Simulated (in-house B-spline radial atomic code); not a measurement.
# Th¹³⁺: excited configurations

Aim: the energies of several excited configurations of Th¹³⁺ above a reference configuration, each from its own self-consistent run.

Program: in-house B-spline radial atomic code version 1. Level of theory: Dirac-Hartree-Fock, average of configuration, Fermi nucleus, basis-set limit. These are calculated values, not measurements, unless marked.

## Step 1: Starting point

| Item | Value |
| --- | --- |
| element | thorium (Z = 90) |
| charge | +13 |
| electrons | 77 |
| configuration | [Xe] 4f14 5d9 |
| Hamiltonian | Dirac-Coulomb |
| nucleus | Fermi, rms radius 5.785 fm |

The outer shells:

[Xe] 4f14 5d9
```
[Xe] core
4f [↑↓][↑↓][↑↓][↑↓][↑↓][↑↓][↑↓]
5d [↑↓][↑↓][↑↓][↑↓][↑ ]
```

The boxes draw the filling by Hund's rule, which heavy ions in jj coupling don't follow; these runs average over all states of the configuration.

Input settings:

```ini
Z = 90
electrons = 77.0
configuration = [Xe] 4f14 5d9
hamiltonian = dirac
method = hf
spin_polarised = False
nucleus = fermi
rms_radius = 5.7848
mass_number = 232
atomic_mass = 232.038053606
speed_of_light = 137.035999084
```

From the earlier run of the reference: total energy -26465.397800 hartree. Levels, eight at most:

```csv
orbital,occupation,energy (eV),<r> (bohr)
4d5/2,6,-902.20,0.3736
4f5/2,6,-565.82,0.3655
4f7/2,8,-556.04,0.3708
5s1/2,2,-505.02,0.6973
5p1/2,2,-441.41,0.7242
5p3/2,4,-392.29,0.7919
5d3/2,3.6,-294.98,0.8711
5d5/2,5.4,-287.30,0.8943
```

## Step 2: Run with [Kr] 4d9 4f14 5s2 5p6 5d9 7f1

The settings differ from step 1 so:

```diff
@@ -2,3 +2,3 @@
 electrons = 77.0
-configuration = [Xe] 4f14 5d9
+configuration = [Kr] 4d9 4f14 5s2 5p6 5d9 7f1
 hamiltonian = dirac
```

Results of the run (chosen fields of its result record, rounded):

```text
{
  "status": "converged",
  "iterations": 13,
  "energy [hartree]": {"total": -26434.898624, "kinetic": 31961.8979197, "nuclear": -67185.1802933, "coulomb": 9224.44916263, "exact_exchange": -436.065412914},
  "breit [hartree]": {"gaunt": 38.7064, "retardation": -4.086147, "frequency_dependence": -0.9002379},
  "qed [hartree]": {"self_energy": 30.8201, "uehling": -7.430996, "wichmann_kroll": 0.3857111},
  "recoil [hartree]": 0.03604281,
  "total_with_corrections [hartree]": -26377.3677513,
  "orbitals [hartree, bohr; first row names the columns]": [
    ["name", "occ", "eps", "<r>"],
    ["1s1/2", 2.0, -4067.7623, 0.014104],
    ["2s1/2", 2.0, -767.78383, 0.058441],
    ["2p1/2", 2.0, -739.15719, 0.047522],
    ["2p3/2", 4.0, -612.82169, 0.057434],
    ["3s1/2", 2.0, -202.09949, 0.15187],
    ["3p1/2", 2.0, -189.14626, 0.143],
    ["3p3/2", 4.0, -159.87429, 0.16077],
    ["3d3/2", 4.0, -139.32603, 0.13922],
    ["3d5/2", 6.0, -133.36443, 0.14453],
    ["4s1/2", 2.0, -58.808374, 0.33034],
    ["4p1/2", 2.0, -52.941244, 0.32918],
    ["4p3/2", 4.0, -45.242, 0.3632],
    ["4d3/2", 3.6, -34.272278, 0.34686],
    ["4d5/2", 5.4, -32.870984, 0.3573],
    ["4f5/2", 6.0, -22.120175, 0.36165],
    ["4f7/2", 8.0, -21.755062, 0.36675],
    ["5s1/2", 2.0, -19.458186, 0.68912],
    ["5p1/2", 2.0, -17.090175, 0.71423],
    ["5p3/2", 4.0, -15.215738, 0.7796],
    ["5d3/2", 3.6, -13.250486, 0.86522],
    ["5d5/2", 5.4, -12.912337, 0.88733],
    ["7f5/2", 0.42857, -2.8480164, 3.2952],
    ["7f7/2", 0.57143, -2.8372536, 3.3093]
  ],
  "sum_r [bohr^k]": {"-1": 746.6258, "1": 31.31532, "2": 29.9054},
  "energy_minus_base [hartree]": 30.4991762,
  "energy_minus_base_with_corrections [hartree]": 30.4690928
}
```

It took 2 s on 1 thread, shared host.

energy_minus_base is the energy less that of the reference run.

## Step 3: [Xe] 4f14 5d8 7s1

The settings differ from step 2 so:

```diff
@@ -2,3 +2,3 @@
 electrons = 77.0
-configuration = [Kr] 4d9 4f14 5s2 5p6 5d9 7f1
+configuration = [Xe] 4f14 5d8 7s1
 hamiltonian = dirac
```

From the record:

```text
{
  "status": "converged",
  "iterations": 9,
  "energy [hartree]": {"total": -26459.5471711, "kinetic": 31986.7657101, "nuclear": -67295.5285864, "coulomb": 9288.52047433, "exact_exchange": -439.30476919},
  "breit [hartree]": {"gaunt": 38.74364, "retardation": -4.091077, "frequency_dependence": -0.8998074},
  "qed [hartree]": {"self_energy": 30.81962, "uehling": -7.430907, "wichmann_kroll": 0.385704},
  "recoil [hartree]": 0.0360256,
  "total_with_corrections [hartree]": -26401.9839799,
  "orbitals [hartree, bohr; first row names the columns]": [
    ["name", "occ", "eps", "<r>"],
    ["1s1/2", 2.0, -4066.5275, 0.014104],
    ["2s1/2", 2.0, -766.57829, 0.058444],
    ["2p1/2", 2.0, -737.93969, 0.047525],
    ["2p3/2", 4.0, -611.61672, 0.057439],
    ["3s1/2", 2.0, -201.04005, 0.15191],
    ["3p1/2", 2.0, -188.0744, 0.14304],
    ["3p3/2", 4.0, -158.82218, 0.16084],
    ["3d3/2", 4.0, -138.25476, 0.13911],
    ["3d5/2", 6.0, -132.29926, 0.14441],
    ["4s1/2", 2.0, -58.012416, 0.33111],
    ["4p1/2", 2.0, -52.169595, 0.33011],
    ["4p3/2", 4.0, -44.520857, 0.36441],
    ["4d3/2", 4.0, -35.130805, 0.36279],
    ["4d5/2", 6.0, -33.70365, 0.37342],
    ["5s1/2", 2.0, -19.032341, 0.69414],
    ["5p1/2", 2.0, -16.667194, 0.72048],
    ["5p3/2", 4.0, -14.837271, 0.78701],
    ["4f5/2", 6.0, -21.346214, 0.36504],
    ["4f7/2", 8.0, -20.986218, 0.37032],
    ["5d3/2", 3.2, -11.266925, 0.86227],
    ["5d5/2", 4.8, -10.978532, 0.88463],
    ["7s1/2", 1.0, -4.7825726, 2.2362]
  ],
  "sum_r [bohr^k]": {"-1": 747.8519, "1": 29.96956, "2": 22.81005},
  "energy_minus_base [hartree]": 5.850629,
  "energy_minus_base_with_corrections [hartree]": 5.85286412
}
```

Run time: 1.4 s. Hardware: 1 thread, shared host.

Radial density 4πr²n(r) and radial functions P(r) = rR(r):

```csv
r (bohr),4πr²n,5d5/2,7s1/2
0.00165,38.69,0.0001,0.0641
0.00258,64.34,0.0002,0.0805
0.00402,97.04,0.0007,0.0939
0.00628,127.4,0.0025,0.0958
0.00980,137.6,0.0082,0.0722
0.0153,124.6,0.0257,0.0089
0.0239,128.8,0.0739,-0.0866
0.0373,168.0,0.1842,-0.1469
0.0582,156.3,0.3663,-0.0549
0.0909,146.7,0.4870,0.1631
0.142,156.4,0.2023,0.1313
0.222,100.9,-0.5009,-0.2414
0.346,111.2,-0.5678,-0.0776
0.540,43.01,0.5636,0.4087
0.844,26.67,1.2565,-0.2270
1.32,4.159,0.6255,-0.3806
2.06,0.6801,0.0778,0.7954
3.21,0.1894,0.0013,0.4352
5.01,0.0003621,0.0000,0.0190
7.83,4.778e-10,0.0000,0.0000
```

Clear maxima of the radial density (full grid of the record): 0.0098, 0.047, 0.11, 0.28 bohr.

## Step 4: Run with [Xe] 4f14 5d8 6g1

The settings differ from step 3 so:

```diff
@@ -2,3 +2,3 @@
 electrons = 77.0
-configuration = [Xe] 4f14 5d8 7s1
+configuration = [Xe] 4f14 5d8 6g1
 hamiltonian = dirac
```

From the record:

```text
{
  "status": "converged",
  "iterations": 9,
  "energy [hartree]": {"total": -26457.6768399, "kinetic": 31984.0319961, "nuclear": -67285.2368584, "coulomb": 9282.7943741, "exact_exchange": -439.266351639},
  "breit [hartree]": {"gaunt": 38.73986, "retardation": -4.090628, "frequency_dependence": -0.8998866},
  "qed [hartree]": {"self_energy": 30.81595, "uehling": -7.430015, "wichmann_kroll": 0.3856602},
  "recoil [hartree]": 0.03602313,
  "total_with_corrections [hartree]": -26400.1198788,
  "orbitals [hartree, bohr; first row names the columns]": [
    ["name", "occ", "eps", "<r>"],
    ["1s1/2", 2.0, -4066.6271, 0.014104],
    ["2s1/2", 2.0, -766.66792, 0.058444],
    ["2p1/2", 2.0, -738.03237, 0.047525],
    ["2p3/2", 4.0, -611.70789, 0.057439],
    ["3s1/2", 2.0, -201.1209, 0.15191],
    ["3p1/2", 2.0, -188.15769, 0.14304],
    ["3p3/2", 4.0, -158.90432, 0.16084],
    ["3d3/2", 4.0, -138.33871, 0.13911],
    ["3d5/2", 6.0, -132.38284, 0.1444],
    ["4s1/2", 2.0, -58.082526, 0.33111],
    ["4p1/2", 2.0, -52.242414, 0.33008],
    ["4p3/2", 4.0, -44.592089, 0.36437],
    ["4d3/2", 4.0, -35.202993, 0.36274],
    ["4d5/2", 6.0, -33.775363, 0.37337],
    ["5s1/2", 2.0, -19.088084, 0.69431],
    ["5p1/2", 2.0, -16.727262, 0.7204],
    ["5p3/2", 4.0, -14.89668, 0.78689],
    ["4f5/2", 6.0, -21.419111, 0.36495],
    ["4f7/2", 8.0, -21.058913, 0.37024],
    ["5d3/2", 3.2, -11.327886, 0.86222],
    ["5d5/2", 4.8, -11.039366, 0.88459],
    ["6g7/2", 0.44444, -2.9116559, 2.7956],
    ["6g9/2", 0.55556, -2.9123786, 2.7962]
  ],
  "sum_r [bohr^k]": {"-1": 747.7375, "1": 30.52669, "2": 26.29273},
  "energy_minus_base [hartree]": 7.72096025,
  "energy_minus_base_with_corrections [hartree]": 7.71696525
}
```

It took 1.8 s on 1 thread, shared host.

## Step 5: Configuration [Xe] 4f13 5d9 7d1

The settings differ from step 4 so:

```diff
@@ -2,3 +2,3 @@
 electrons = 77.0
-configuration = [Xe] 4f14 5d8 6g1
+configuration = [Xe] 4f13 5d9 7d1
 hamiltonian = dirac
```

From the record:

```text
{
  "status": "converged",
  "iterations": 9,
  "energy [hartree]": {"total": -26448.7207078, "kinetic": 31977.3071773, "nuclear": -67220.3493881, "coulomb": 9231.44607242, "exact_exchange": -437.1245694},
  "breit [hartree]": {"gaunt": 38.75547, "retardation": -4.093919, "frequency_dependence": -0.9004686},
  "qed [hartree]": {"self_energy": 30.82032, "uehling": -7.430641, "wichmann_kroll": 0.3856929},
  "recoil [hartree]": 0.03604212,
  "total_with_corrections [hartree]": -26391.1482114,
  "orbitals [hartree, bohr; first row names the columns]": [
    ["name", "occ", "eps", "<r>"],
    ["1s1/2", 2.0, -4067.3647, 0.014104],
    ["2s1/2", 2.0, -767.481, 0.058448],
    ["2p1/2", 2.0, -738.82683, 0.047528],
    ["2p3/2", 4.0, -612.52103, 0.057444],
    ["3s1/2", 2.0, -202.0394, 0.1519],
    ["3p1/2", 2.0, -189.06806, 0.14304],
    ["3p3/2", 4.0, -159.81627, 0.16082],
    ["3d3/2", 4.0, -139.23828, 0.13909],
    ["3d5/2", 6.0, -133.28558, 0.14438],
    ["4s1/2", 2.0, -58.818761, 0.33029],
    ["4p1/2", 2.0, -52.971502, 0.32913],
    ["4p3/2", 4.0, -45.263961, 0.36308],
    ["4d3/2", 4.0, -35.86086, 0.36095],
    ["4d5/2", 6.0, -34.418102, 0.37142],
    ["5s1/2", 2.0, -19.409137, 0.68904],
    ["5p1/2", 2.0, -17.04073, 0.71414],
    ["5p3/2", 4.0, -15.166384, 0.77956],
    ["4f5/2", 5.5714, -22.133668, 0.3613],
    ["4f7/2", 7.4286, -21.767537, 0.3664],
    ["5d3/2", 3.6, -11.521346, 0.85157],
    ["5d5/2", 5.4, -11.22174, 0.87372],
    ["7d3/2", 0.4, -3.6034862, 2.7589],
    ["7d5/2", 0.6, -3.5602782, 2.7943]
  ],
  "sum_r [bohr^k]": {"-1": 747.0165, "1": 30.79249, "2": 26.2365},
  "energy_minus_base [hartree]": 16.6770924,
  "energy_minus_base_with_corrections [hartree]": 16.6886326
}
```

It took 1.5 s on 1 thread, shared host.

## Step 6: Run with [Xe] 4f13 5d10

The settings differ from step 5 so:

```diff
@@ -2,3 +2,3 @@
 electrons = 77.0
-configuration = [Xe] 4f13 5d9 7d1
+configuration = [Xe] 4f13 5d10
 hamiltonian = dirac
```

From the record:

```text
{
  "status": "converged",
  "iterations": 9,
  "energy [hartree]": {"total": -26455.9342104, "kinetic": 31984.242656, "nuclear": -67282.3800959, "coulomb": 9281.08713953, "exact_exchange": -438.883909969},
  "breit [hartree]": {"gaunt": 38.75959, "retardation": -4.094611, "frequency_dependence": -0.9003161},
  "qed [hartree]": {"self_energy": 30.81906, "uehling": -7.430375, "wichmann_kroll": 0.3856791},
  "recoil [hartree]": 0.0360416,
  "total_with_corrections [hartree]": -26398.3591396,
  "orbitals [hartree, bohr; first row names the columns]": [
    ["name", "occ", "eps", "<r>"],
    ["1s1/2", 2.0, -4066.6689, 0.014104],
    ["2s1/2", 2.0, -766.78402, 0.058448],
    ["2p1/2", 2.0, -738.1292, 0.047528],
    ["2p3/2", 4.0, -611.82436, 0.057444],
    ["3s1/2", 2.0, -201.3627, 0.15191],
    ["3p1/2", 2.0, -188.38982, 0.14304],
    ["3p3/2", 4.0, -159.14117, 0.16083],
    ["3d3/2", 4.0, -138.56033, 0.13909],
    ["3d5/2", 6.0, -132.60844, 0.14438],
    ["4s1/2", 2.0, -58.168645, 0.33036],
    ["4p1/2", 2.0, -52.322432, 0.3292],
    ["4p3/2", 4.0, -44.618569, 0.36321],
    ["4d3/2", 4.0, -35.219193, 0.36071],
    ["4d5/2", 6.0, -33.777547, 0.37117],
    ["5s1/2", 2.0, -18.852605, 0.69196],
    ["5p1/2", 2.0, -16.507318, 0.71797],
    ["5p3/2", 4.0, -14.658836, 0.78465],
    ["4f5/2", 5.5714, -21.488861, 0.36176],
    ["4f7/2", 7.4286, -21.123247, 0.36688],
    ["5d3/2", 4.0, -11.007403, 0.86101],
    ["5d5/2", 6.0, -10.714184, 0.88412]
  ],
  "sum_r [bohr^k]": {"-1": 747.7058, "1": 29.01571, "2": 18.73762},
  "energy_minus_base [hartree]": 9.46358977,
  "energy_minus_base_with_corrections [hartree]": 9.47770439
}
```

Wall time 1.2 s (1 thread, shared host).

## Step 7: All configurations in order

| net move | configuration | energy above the reference (eV) | with Breit, QED, recoil (eV) | largest <r> (bohr) |
| --- | --- | --- | --- | --- |
| 5d → 7s | [Xe] 4f14 5d8 7s1 | 159.20 | 159.26 | 2.24 |
| 5d → 6g | [Xe] 4f14 5d8 6g1 | 210.10 | 209.99 | 2.80 |
| 4f → 5d | [Xe] 4f13 5d10 | 257.52 | 257.90 | 0.884 |
| 4f → 7d | [Xe] 4f13 5d9 7d1 | 453.81 | 454.12 | 2.79 |
| 4d → 7f | [Kr] 4d9 4f14 5s2 5p6 5d9 7f1 | 829.92 | 829.11 | 3.31 |

Quantum defects of the promoted electron, δ = n − ζ/√(−2ε) with ζ = 14 and ε its orbital energy in hartree:

| promotion | δ |
| --- | --- |
| 5d → 7s | 2.473 |
| 5d → 6g | 0.199 |
| 4f → 7d | 1.766 |
| 4d → 7f | 1.128 |

**Reading.** The energies run from 159.20 eV (5d → 7s) to 829.92 eV (4d → 7f). 2 of them lie more than 2 % above the ionisation threshold that Koopmans' theorem gives (287.30 eV), where such states can decay by emitting an electron. Of those tabulated, the defect is largest for 7s (2.47) and least for 6g (0.20): low angular momentum penetrates the core, high angular momentum stays outside it. Two partly filled shells share a symmetry and can mix in the average, which may lower the energy, for: 4f → 7d; 4d → 7f. These are averages over configurations, without correlation, not spectroscopic levels.
